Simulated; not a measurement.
# Ge3Sb2Te6: B on a Te site

Aim: put B on a Te site into a supercell of Ge3Sb2Te6 (C2/m host), relax it, and see where its spin, its levels and any extra charge sit.

Program: an electronic-structure code. Level of theory: DFT PBE, scalar-relativistic, plane waves, PAW. These are calculated values, not measurements.

**1. The structure to begin with**

It takes space group C2/m (No. 12, monoclinic). The conventional cell has a = 13.560 Å, b = 6.096 Å, c = 8.572 Å, α = 90.00°, β = 107.95°, γ = 90.00°. Ge (site symmetry m) is surrounded by 6 Te at 2.92 to 3.09 Å. Ge (site symmetry 2/m) is surrounded by 6 Te at 2.97 to 3.05 Å. Sb (site symmetry m) is surrounded by 6 Te at 3.01 to 3.09 Å. Te (site symmetry m) is surrounded by 4 Ge at 2.96 to 3.05 Å and 1 Sb at 3.09 Å. Around Te (site symmetry 2/m) lie 4 Ge at 3.05 to 3.09 Å and 2 Sb at 3.07 Å. Around Te (site symmetry m) lie 2 Ge at 2.92 to 2.99 Å and 3 Sb at 3.05 to 3.09 Å. Te (site symmetry 2/m) has 2 Sb at 3.01 Å and 2 Ge at 3.07 Å in its first shell of neighbours.

As a file:

```
CELL_PARAMETERS angstrom
-2.64222 6.09615 8.15466
-2.64222 -6.09615 8.15466
10.91821 0.00000 8.15466
ATOMIC_POSITIONS crystal
Ge 0.33019 0.83019 0.17136
Ge 0.83019 0.33019 0.17136
Ge 0.33019 0.33019 0.67136
Ge 0.83019 0.83019 0.67136
Ge 0.25000 0.25000 0.00000
Ge 0.75000 0.75000 0.00000
Ge 0.25000 0.75000 0.50000
Ge 0.75000 0.25000 0.50000
Ge 0.16981 0.16981 0.32864
Ge 0.66981 0.66981 0.32864
Ge 0.16981 0.66981 0.82864
Ge 0.66981 0.16981 0.82864
Sb 0.91506 0.91506 0.33291
Sb 0.41506 0.41506 0.33291
Sb 0.91506 0.41506 0.83291
Sb 0.41506 0.91506 0.83291
Sb 0.58494 0.08494 0.16709
Sb 0.08494 0.58494 0.16709
Sb 0.58494 0.58494 0.66709
Sb 0.08494 0.08494 0.66709
Te 0.08821 0.08821 0.16760
Te 0.58821 0.58821 0.16760
Te 0.08821 0.58821 0.66760
Te 0.58821 0.08821 0.66760
Te 0.50000 0.00000 0.00000
Te 0.00000 0.50000 0.00000
Te 0.50000 0.50000 0.50000
Te 0.00000 0.00000 0.50000
Te 0.32949 0.32949 0.16530
Te 0.82949 0.82949 0.16530
Te 0.32949 0.82949 0.66530
Te 0.82949 0.32949 0.66530
Te 0.75000 0.25000 0.00000
Te 0.25000 0.75000 0.00000
Te 0.75000 0.75000 0.50000
Te 0.25000 0.25000 0.50000
Te 0.41179 0.91179 0.33240
Te 0.91179 0.41179 0.33240
Te 0.41179 0.41179 0.83240
Te 0.91179 0.91179 0.83240
Te 0.17051 0.67051 0.33470
Te 0.67051 0.17051 0.33470
Te 0.17051 0.17051 0.83470
Te 0.67051 0.67051 0.83470
```

The runs take a perfect supercell of 44 atoms; the defect goes to fractional position (0.088, 0.088, 0.168).

**2. The perfect supercell**

Input file input.yaml:

```yaml
crystal:
  lattice:
    - [-2.642225, 6.09615, 8.154663]
    - [-2.642225, -6.09615, 8.154663]
    - [10.918211, 0.0, 8.154663]
  atoms:
    - { symbol: Ge, position: [0.330194, 0.830194, 0.171357] }
    - { symbol: Ge, position: [0.830194, 0.330194, 0.171357] }
    - { symbol: Ge, position: [0.330194, 0.330194, 0.671357] }
    - { symbol: Ge, position: [0.830194, 0.830194, 0.671357] }
    - { symbol: Ge, position: [0.25, 0.25, 0.0] }
    - { symbol: Ge, position: [0.75, 0.75, 0.0] }
    - { symbol: Ge, position: [0.25, 0.75, 0.5] }
    - { symbol: Ge, position: [0.75, 0.25, 0.5] }
    - { symbol: Ge, position: [0.169806, 0.169806, 0.328643] }
    - { symbol: Ge, position: [0.669806, 0.669806, 0.328643] }
    - { symbol: Ge, position: [0.169806, 0.669806, 0.828643] }
    - { symbol: Ge, position: [0.669806, 0.169806, 0.828643] }
    - { symbol: Sb, position: [0.915061, 0.915061, 0.332908] }
    - { symbol: Sb, position: [0.415061, 0.415061, 0.332908] }
    - { symbol: Sb, position: [0.915061, 0.415061, 0.832908] }
    - { symbol: Sb, position: [0.415061, 0.915061, 0.832908] }
    - { symbol: Sb, position: [0.584939, 0.084939, 0.167092] }
    - { symbol: Sb, position: [0.084939, 0.584939, 0.167092] }
    - { symbol: Sb, position: [0.584939, 0.584939, 0.667092] }
    - { symbol: Sb, position: [0.084939, 0.084939, 0.667092] }
    - { symbol: Te, position: [0.088212, 0.088212, 0.167599] }
    - { symbol: Te, position: [0.588212, 0.588212, 0.167599] }
    - { symbol: Te, position: [0.088212, 0.588212, 0.667599] }
    - { symbol: Te, position: [0.588212, 0.088212, 0.667599] }
    - { symbol: Te, position: [0.5, 0.0, 0.0] }
    - { symbol: Te, position: [0.0, 0.5, 0.0] }
    - { symbol: Te, position: [0.5, 0.5, 0.5] }
    - { symbol: Te, position: [0.0, 0.0, 0.5] }
    - { symbol: Te, position: [0.329489, 0.329489, 0.165301] }
    - { symbol: Te, position: [0.829489, 0.829489, 0.165301] }
    - { symbol: Te, position: [0.329489, 0.829489, 0.665301] }
    - { symbol: Te, position: [0.829489, 0.329489, 0.665301] }
    - { symbol: Te, position: [0.75, 0.25, 0.0] }
    - { symbol: Te, position: [0.25, 0.75, 0.0] }
    - { symbol: Te, position: [0.75, 0.75, 0.5] }
    - { symbol: Te, position: [0.25, 0.25, 0.5] }
    - { symbol: Te, position: [0.411788, 0.911788, 0.332401] }
    - { symbol: Te, position: [0.911788, 0.411788, 0.332401] }
    - { symbol: Te, position: [0.411788, 0.411788, 0.832401] }
    - { symbol: Te, position: [0.911788, 0.911788, 0.832401] }
    - { symbol: Te, position: [0.170511, 0.67051, 0.334699] }
    - { symbol: Te, position: [0.67051, 0.170511, 0.334699] }
    - { symbol: Te, position: [0.17051, 0.17051, 0.834699] }
    - { symbol: Te, position: [0.670511, 0.670511, 0.834699] }
basis:
  ecutwfc: 420
  fft_grid_basis: typed
kpoints:
  mp_grid: { grid: [1, 1, 1] }
hamiltonian:
  xc: pbe
  pseudopotentials: { kind: paw }
scf:
  occupations: { method: gaussian, width: 0.05 }
output:
  forces: true
  stress: false
  eigenvalues: true
  bader: false
  write_density: true
  volumetric_format: npy
```

Launch:

```
$ dft run input.yaml --threads 8 --pin off --max-ram 16384MiB --backend cpu --events-out ev --progress --plain --runs-dir out
```

Output (excerpt; [...] marks lines left out):

```text
Warning: the atoms were moved onto the symmetric positions of the space group found under crystal.symmetry.tolerance 1.0e-5 (fractional; no operation is sought that the atoms, as they stand in a round, miss by more than twice it, and no atom is moved by as much as it), and the run uses [...]
Warning: RAYON_NUM_THREADS=8 ignored (pool sized by the plan → 8); use --threads N
[...]
Pseudopotentials: kind: paw
Pseudopotential: Ge, paw, valence charge 14, recommended cutoff 420 eV (normal), Ge.paw
Pseudopotential: Sb, paw, valence charge 15, recommended cutoff 420 eV (normal), Sb.paw
Pseudopotential: Te, paw, valence charge 16, recommended cutoff 420 eV (normal), Te.paw
Functional definition: PBE
[...]
Crystal: 44 atoms, lattice volume = 1348.234 Å³
[...]
SCF iter   9: F=-270933.634530 eV  HF=-270933.634530 eV  |F-HF|=8.09e-9  |Δ(HF+E_count)|=   1.10e-7  Δρ=1.13e-6  dr2=1.94e-8  ethr=1.49e-11  ⟨swp⟩=13.0  Hψ=2019  notcnv=0
[...]
SCF converged after 9 iterations
Free energy (F): -270933.634530 eV
[...]
E sigma→0 (E₀):  -270933.634530 eV
Entropy (-TS):   -0.000000 eV (-0.000 meV/atom)
Fermi energy:    8.652954 eV
[...]
--- Forces (eV/Å), atoms counted from 1 ---
  atom   1  Ge     0.24899644    -0.00000000     0.01040827
  atom   2  Ge     0.24899644    -0.00000000     0.01040827
  atom   3  Ge     0.24899644    -0.00000000     0.01040827
  atom   4  Ge     0.24899644    -0.00000000     0.01040827
  atom   5  Ge     0.00000000    -0.00000000     0.00000000
  atom   6  Ge    -0.00000000    -0.00000000    -0.00000000
  atom   7  Ge     0.00000000     0.00000000     0.00000000
  atom   8  Ge    -0.00000000     0.00000000    -0.00000000
[...]
--- Band table (eV) ---
[...]
```

It took 4 s on 8 threads of Intel Xeon 6975P-C (Granite Rapids), shared host; peak memory 1.9 GiB.

(Continued in part 2 of 4.)
